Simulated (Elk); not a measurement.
**CdPbS2: equation of state with PBEsol**

The system is CdPbS2.

```
Pb Cd S
1.0
     4.09158    0.00000    0.00000
     0.00000    4.09158    0.00000
     0.00000    0.00000    5.79443
Pb Cd S
1 1 2
Direct
  0.50000 0.50000 0.50000
  0.00000 0.00000 0.00000
  0.50000 0.50000 0.00000
  0.00000 0.00000 0.50000
```

The cell comes from a database or a generator and needn't be the stable form of this composition.

```yaml
Program: Elk 11.2.3 (patched build)
Task: equation of state
Functional: PBEsol
Potentials_or_basis: APW+lo converged
rgkmax: 10
k_mesh: 7 × 7 × 5
Occupations: fermi-dirac, width 0.05 eV
Spin: no spin polarisation
Local_orbitals_added_to_the_species_files: "[\"S d\"]"
Muffin-tin_radii: Cd 2.6, S 2.2, Pb 2.8 bohr
gmaxvr: 20
lmaxapw: 10
lmaxo: 10
nrmtscf: 1.5
nxlo: 2
lorbcnd: yes
nempty: 8
epspot: 1e-06
epsengy: 1e-05
maxscl: 120
tforce: yes
```

The equilibrium volume is 22.75 Å³/atom (rough: see the caveat) and the bulk modulus at fixed shape and positions is 67 GPa (rough).

Energy against volume, from the lowest point:
| volume (Å³/atom) | energy (meV/atom) |
| --- | --- |
| 22.796 | 0.00 |
| 23.281 | 2.41 |
| 23.766 | 8.60 |
| 24.251 | 18.16 |
| 24.736 | 30.71 |
| 25.221 | 45.91 |
| 25.706 | 63.49 |

All runs of the series together: 24 min on 4 threads of Arm Neoverse V1, on a shared host.

Caveat: the minimum lies near or beyond the end of the volumes run; the cell was scaled at fixed shape and fractional positions, which overstates the stiffness of a crystal with free parameters, most of all of layers and chains. Spin-orbit coupling is left out, which matters for the levels of Pb.
